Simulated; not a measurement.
# ScCuO2: properties at the relaxed cell, part 2 of 2

The task, for ScCuO2: get the carriers' masses, compare with the cell as listed and compute the optical spectrum.

DFT LDA, scalar-relativistic, plane waves, PAW. The steps go on from the part before.

## 6. Dielectric function, independent particles

Contents of input.yaml:

```yaml
crystal:
  lattice:
    - [1.5836673384, 0.9143307641, 5.5855180728]
    - [-1.5836673384, 0.9143307641, 5.5855180728]
    - [0.0, -1.8286615282, 5.5855180728]
  atoms:
    - { symbol: Sc, position: [0.5, 0.5, 0.5] }
    - { symbol: Cu, position: [0.0, 0.0, 0.0] }
    - { symbol: O, position: [0.1067194999, 0.1067194999, 0.1067194999] }
    - { symbol: O, position: [0.8932805001, 0.8932805001, 0.8932805001] }
basis:
  ecutwfc: 420
kpoints:
  mp_grid: { grid: [12, 12, 12] }
hamiltonian:
  xc: lda
scf:
  occupations: { method: gaussian, width: 0.02 }
  n_extra_bands: 16
output:
  forces: false
  stress: false
  eigenvalues: true
  optics: { e_range: [0, 14], sigma: 0.1, nscf_kmesh: { grid: [18, 18, 18] } }
checkpoint:
  read: start.run
  write: ck
  compress: false
  write_wavefunctions: false
  write_every: 100000
```

Command:

```console
$ dft run input.yaml --threads 1 --pin off --max-ram 2560MiB --backend cpu --events-out ev --progress --plain --runs-dir out
```

The program printed:

```text
Warning: checkpoint.read: basis.fft_grid_basis: the saved state records [[1, -1, 0], [0, 1, 0], [0, -1, 1]]; without it this run's FFT boxes would lie on [[1, 0, -1], [0, 1, -1], [0, 0, 1]]; this run lays them on the saved basis, on which the saved density and orbitals are stored
Warning: RAYON_NUM_THREADS=1 ignored (pool sized by the plan → 1); use --threads N
scf.n_extra_bands = 16 over 21 filled bands (N_el = 42.0): the run solves 37 bands
Engine: dft, aarch64-unknown-linux-gnu
Pseudopotentials: kind: paw
Pseudopotential: Sc, paw, valence charge 11, recommended cutoff 420 eV (normal), Sc.paw
Pseudopotential: Cu, paw, valence charge 19, recommended cutoff 420 eV (normal), Cu.paw
Pseudopotential: O, paw, valence charge 6, recommended cutoff 420 eV (normal), O.paw
Functional definition: SPW92
  exchange = slater_x
  correlation = pw_c
Crystal: 4 atoms, lattice volume = 48.527 Å³
Basis set: ecut = 420 eV, 961 PW (Γ), FFT grids on a1−a2, a2, −a2+a3
Bands: 37, of which v1, the nominal top of the filled ones, is band 21 counted from 1 (20 counted from 0)
Symmetry: 12 space group operations
Space group: R-3m (ITA 166), of the structure as read, at distance tolerance 3.6e-5 Å
k-points: 189 of 1728
Non-local potential: Sc, projectors of the file, l = 0: 3, l = 1: 2, l = 2: 3, l = 3: 1
Non-local potential: Cu, projectors of the file, l = 0: 3, l = 1: 2, l = 2: 3, l = 3: 1
Non-local potential: O, projectors of the file, l = 0: 2, l = 1: 2, l = 2: 1
PAW form: soft (Blöchl's): semilocal exchange-correlation on the pseudo side does not see the compensation charge
PAW frozen core: Sc, regenerated for the run's functional, and the local potential with it (the file was generated under x = pbe(κ = 0.804, μ = 0.2195149727645171), c = pbe(β = 0.06672455060314922))
PAW frozen core: Cu, regenerated for the run's functional, and the local potential with it (the file was generated under x = pbe(κ = 0.804, μ = 0.2195149727645171), c = pbe(β = 0.06672455060314922))
PAW frozen core: O, regenerated for the run's functional, and the local potential with it (the file was generated under x = pbe(κ = 0.804, μ = 0.2195149727645171), c = pbe(β = 0.06672455060314922))
PAW one-centre angular grid: Sc, 590 points (default); XC on 64 Gauss nodes
PAW one-centre angular grid: Cu, 590 points (default); XC on 64 Gauss nodes
PAW one-centre angular grid: O, 110 points (default); XC on 64 Gauss nodes
Initial density: read from a saved state, or passed on in memory by an earlier SCF of this step, an earlier step, the calling program or the single point that the run made first
Stability of the state it starts from, as read at its close in the unpolarized treatment: not read negative (Ritz values of 1 − χ₀K, real part plus size of imaginary part, from 1.1 to 2.7, by its mixing steps under the symmetry group of the SCF that read it)
Initial wavefunctions: pseudopotential atomic-orbital guess
Functional: x = slater, c = lda
iter 1 solved again at ethr=2.95e-8 eV; its pass at ethr=3.10e-3 eV (dr2=1.24e-5 eV) is discarded
SCF iter   1: F=—  HF=-9759.982393 eV  |F-HF|=—  |Δ(HF+E_count)|=         —  Δρ=1.26e-5  dr2=5.93e-8  ethr=2.95e-8  ⟨swp⟩=3.0  Hψ=47579  notcnv=0
preconditioner: auto → none  [insulator: Δε(μ)=2.179 eV  Ē_g=20.172 eV  σ=0.020 eV  W_gap=1.00  n_scr=16 (ndim 8)  ℏωp=30.2 eV  f_vac=0.008  D(μ)=0.00/eV (n_scr^D=0)  ε∞_Penn≈3.2]
SCF iter   2: F=—  HF=-9759.982393 eV  |F-HF|=—  |Δ(HF+E_count)|=   4.78e-7  Δρ=3.70e-6  dr2=8.05e-9  ethr=1.41e-10  ⟨swp⟩=2.1  Hψ=9030  notcnv=0
SCF iter   3: F=—  HF=-9759.982393 eV  |F-HF|=—  |Δ(HF+E_count)|=   2.02e-9  Δρ=2.63e-6  dr2=2.95e-9  ethr=1.92e-11  ⟨swp⟩=2.2  Hψ=8899  notcnv=0
SCF iter   4: F=—  HF=-9759.982393 eV  |F-HF|=—  |Δ(HF+E_count)|=  6.28e-10  Δρ=2.81e-7  dr2=2.12e-11  ethr=7.02e-12  ⟨swp⟩=1.4  Hψ=7322  notcnv=0
SCF iter   5: F=-9759.982393 eV  HF=-9759.982393 eV  |F-HF|=3.64e-12  |Δ(HF+E_count)|=  9.09e-12  Δρ=6.00e-8  dr2=6.55e-13  ethr=1.00e-12  ⟨swp⟩=2.4  Hψ=11791  notcnv=0
SCF 1 converged in 5 iterations: F = -9759.982393 eV  dr2 = 6.55e-13
NSCF: frozen V_eff on 580 k-points
Optics k sum: 0 of 580 k-points
[...]
NSCF: frozen V_eff on 1 k-points
NSCF: frozen V_eff on 1 k-points
NSCF: frozen V_eff on 1 k-points
SCF converged after 5 iterations
Free energy (F): -9759.982393 eV
Harris-Foulkes:  -9759.982393 eV  (|F-HF|=3.64e-12)
Internal energy: -9759.982393 eV  (E = F + TS)
E sigma→0 (E₀):  -9759.982393 eV
Fermi energy:    10.850275 eV
--- Per-component energies (eV) ---
  E_band       = -611.931251
  E_kinetic    = 914.723801
  E_local      = -6495.931071  (includes V_loc(G=0)·N_el)
  E_nonlocal   = 580.369438
  E_hartree    = 2733.113503
  E_xc         = -338.512228
  E_vxc        = -432.285397  (∫ρ·V_xc dr)
  E_paw        = -2798.984511  (= ΣΔE_a)
  E_vpaw       = -645.040298  (= ΣTr[D̂ρ^β])
  E_aug_tail   = 0.005259  (compensation charges beyond the density's cutoff)
  E_ewald      = -4355.715011
  E_core_change = 0.948426  (= ΣΔE_core)
  E_smearing   = -0.000000  (= −TS)
  E_closure    = 0.000000  (closes the sum)
  Σ components = -9759.982393   (vs F -9759.982393, Δ=0.00e0)
--- Band table (eV; the first three rows and the last of 189) ---
  k-point 0: bands = ["-100.7165", "-58.7746", "-58.4381", "-58.4381", "-38.2186", "-17.3555", "-16.9308", "-16.9308", "-8.8384", "-7.3484", "2.7996", "5.1000", "5.1000", "6.4915", "6.6889", "7.6058", "7.6058", "8.3716", "8.3716", "8.7868", "8.7868", "12.5233", "13.2652", "13.2652", "14.2572", "16.6625", "16.6625", "16.8561", "19.4542", "23.2612", "25.7992", "25.7992", "27.0908", "27.0908", "27.2897", "27.8242", "27.8242"]
  k-point 1: bands = ["-100.7165", "-58.7746", "-58.4384", "-58.4382", "-38.2131", "-17.3414", "-16.9884", "-16.9398", "-8.7561", "-7.3881", "2.8876", "4.9662", "5.1451", "6.5898", "6.6440", "7.5000", "7.5383", "8.3612", "8.4064", "8.8053", "8.8182", "12.6225", "13.2413", "13.3741", "14.2524", "16.2021", "16.6387", "17.4856", "19.5599", "23.3945", "24.5525", "25.0664", "26.3035", "26.6231", "27.2720", "28.6771", "29.8324"]
  k-point 2: bands = ["-100.7164", "-58.7745", "-58.4394", "-58.4384", "-38.1980", "-17.3040", "-17.1395", "-16.9643", "-8.5362", "-7.4943", "3.1315", "4.7363", "5.2691", "6.2449", "6.8007", "7.2401", "7.5668", "8.3469", "8.4935", "8.8758", "8.8998", "12.8548", "13.1933", "13.6518", "14.2232", "15.8733", "16.5837", "18.2780", "19.8420", "22.1128", "23.9585", "24.2622", "25.3560", "26.0386", "27.7729", "30.0337", "30.3702"]
  k-point 188: bands = ["-100.7164", "-58.7746", "-58.4381", "-58.4381", "-38.2185", "-17.3598", "-16.9308", "-16.9308", "-8.6127", "-7.6464", "4.1776", "4.6422", "5.3750", "5.3750", "6.7318", "6.7318", "6.7675", "8.3773", "8.3773", "9.5535", "9.5535", "13.2268", "13.2268", "13.7424", "14.0557", "16.0322", "16.4436", "16.4436", "19.2460", "24.6261", "25.8752", "25.8752", "26.0157", "26.0157", "27.4116", "28.9088", "30.3470"]
```

It took 6.8 min on 1 thread of Arm Neoverse V1, shared host; peak memory 1.6 GiB.

The spectrum is a sum over interband transitions of independent particles, without local fields or excitons. The solved bands cover transitions up to 12.0 eV in what follows. Bands above them add 0.23 to ε₁ at zero energy, put in as a constant. From optics.tsv, light polarised along z:

| E (eV) | ε₁ | ε₂ |
| --- | --- | --- |
| 0.4 | 5.82 | 0.00 |
| 0.8 | 5.92 | 0.00 |
| 1.2 | 6.12 | 0.00 |
| 1.6 | 6.46 | 0.00 |
| 2.0 | 7.19 | 0.00 |
| 2.4 | 7.90 | 1.56 |
| 2.8 | 8.22 | 2.12 |
| 3.2 | 8.53 | 4.37 |
| 3.6 | 3.88 | 6.29 |
| 4.0 | 4.30 | 3.24 |
| 4.4 | 4.66 | 4.71 |
| 4.8 | 3.19 | 2.68 |
| 5.2 | 4.44 | 1.62 |
| 5.6 | 5.65 | 2.14 |
| 6.0 | 9.63 | 4.54 |
| 6.4 | 3.49 | 5.56 |
| 6.8 | 5.43 | 7.54 |
| 7.2 | 1.27 | 8.85 |
| 7.6 | -0.01 | 4.56 |
| 8.0 | 1.84 | 5.86 |
| 8.4 | -0.75 | 4.05 |
| 8.8 | -0.09 | 3.19 |
| 9.2 | 0.76 | 2.51 |
| 9.6 | 1.70 | 3.54 |
| 10.0 | -0.12 | 4.70 |
| 10.4 | -0.78 | 2.70 |
| 10.8 | -0.43 | 2.39 |
| 11.2 | -0.25 | 2.06 |
| 11.6 | 0.00 | 1.91 |
| 12.0 | 0.29 | 1.72 |

## 7. What came out

The summary covers parts 1 to 2.

| quantity | value |
| --- | --- |
| gap over the zone | 2.18 eV, direct |
| valence top, conduction bottom (fractional k) | (0.000, 0.000, 0.500), (0.000, 0.000, 0.500) |
| hole masses | 0.37 to 29.60 m0 along the directions sampled |
| electron masses | 0.41 to 1.63 m0 along the directions sampled |
| listed cell | 20.5 meV/atom above the relaxed cell, -7.9 GPa, gap 2.08 eV |
| listed cell, atoms relaxed | 16.4 meV/atom above the relaxed cell, -7.9 GPa, gap 2.18 eV |
| highest peak of ε₂ (z) | 8.8 at 7.2 eV |
| reflectivity at 2.2 eV (z) | 0.23 |
| ε₁ at zero energy (z) | 5.79 |
| α passes 10⁴ cm⁻¹ (z) | at 2.2 eV |

In words: Electron masses come out at 0.41 to 1.63 and hole masses at 0.37 to 29.60 m0. These cover the sampled directions only. Held at the listed cell, the crystal is under -7.9 GPa and lies 16.4 meV/atom higher. Absorption along z passes 10⁴ cm⁻¹ at 2.2 eV, beside a least direct gap of 2.18 eV on the SCF mesh. The energies are Kohn-Sham differences, with no quasiparticle shift and no excitons. With a semilocal gap the spectrum usually lies too low in energy, while excitons would move weight downwards.
